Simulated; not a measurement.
# SeO2: geometry and frequencies at several levels

The task, for SeO2: geometry and frequencies at several levels.

Program: an electronic-structure code. Level of theory: the levels named in each step. These are calculated values, not measurements.

### Step 1. The structure to begin with

Bond lengths: O1–Se2 1.568 Å, Se2–O3 1.568 Å. Angles: O1–Se2–O3 109.4°.

As a file:

```xyz
3

O    -1.2595   -0.5736    0.3700
Se   -0.0076    0.2110   -0.1538
O     1.2969   -0.4678    0.3892
```

### Step 2. A rough first relaxation, PBE-D4/def2-SVP

The input, input.yaml:

```yaml
crystal:
  periodic: [false, false, false]
  atoms:
    - { symbol: O, position_ang: [-1.25951, -0.57356, 0.36998] }
    - { symbol: Se, position_ang: [-0.00756, 0.211, -0.15383] }
    - { symbol: O, position_ang: [1.29689, -0.46777, 0.38922] }
basis:
  gaussian: { orbitals: def2-SVP }
hamiltonian:
  xc: pbe
  dispersion: d4
relax:
  f_tol: 0.03
  max_steps: 200
```

Command:

```sh
dft run input.yaml --threads 4 --pin off --max-ram 10240MiB --backend cpu --events-out ev --progress --plain --runs-dir out
```

After this run come: Relaxation, PBE0-D4/def2-TZVPP; Relaxation, CCSD(T)/cc-pV(T+d)Z; Frequencies, CCSD(T)/cc-pV(T+d)Z.

Q: Predict the outcome of this session. Wanted: O1–Se2 at CCSD(T)/cc-pV(T+d)Z; Se2–O3 at CCSD(T)/cc-pV(T+d)Z; frequencies at CCSD(T)/cc-pV(T+d)Z.

The runs gave:

| quantity | value |
| --- | --- |
| O1–Se2 at CCSD(T)/cc-pV(T+d)Z | 1.611 Å |
| Se2–O3 at CCSD(T)/cc-pV(T+d)Z | 1.611 Å |
| frequencies at CCSD(T)/cc-pV(T+d)Z | 370 to 1014 cm⁻¹ |

In words: The O–Se distance spreads over 0.012 Å, from PBE0-D4/def2-TZVPP (shortest) to CCSD(T)/cc-pV(T+d)Z. A measured dipole moment of O2Se is 2.62 D (NIST CCCBDB Release 22 (SRD 101), experimental dipoles); the calculated 2.60 D misses it by -0.8 %. That is CCSD(T)/cc-pV(T+d)Z. No mode is imaginary, so the geometry is a minimum. A T1 diagnostic of 0.023 (charge +0) lies over the usual mark for one of the runs, a hint of some multireference character there.

**Sources of the measured values.**

From NIST CCCBDB Release 22 (SRD 101), experimental dipoles, for the gas of O2Se: dipole moment 2.62 D.

Wall times with 3 atoms in the input, where recorded: CCSD(T)/cc-pV(T+d)Z vibrational analysis, 6 min; CCSD(T)/cc-pV(T+d)Z relaxation, 7.2 min. They ran on 4 threads of Intel Xeon at 2.5 GHz (Skylake/Cascade Lake). This isn't a like-for-like benchmark. The hosts were shared, and the program was a development build.
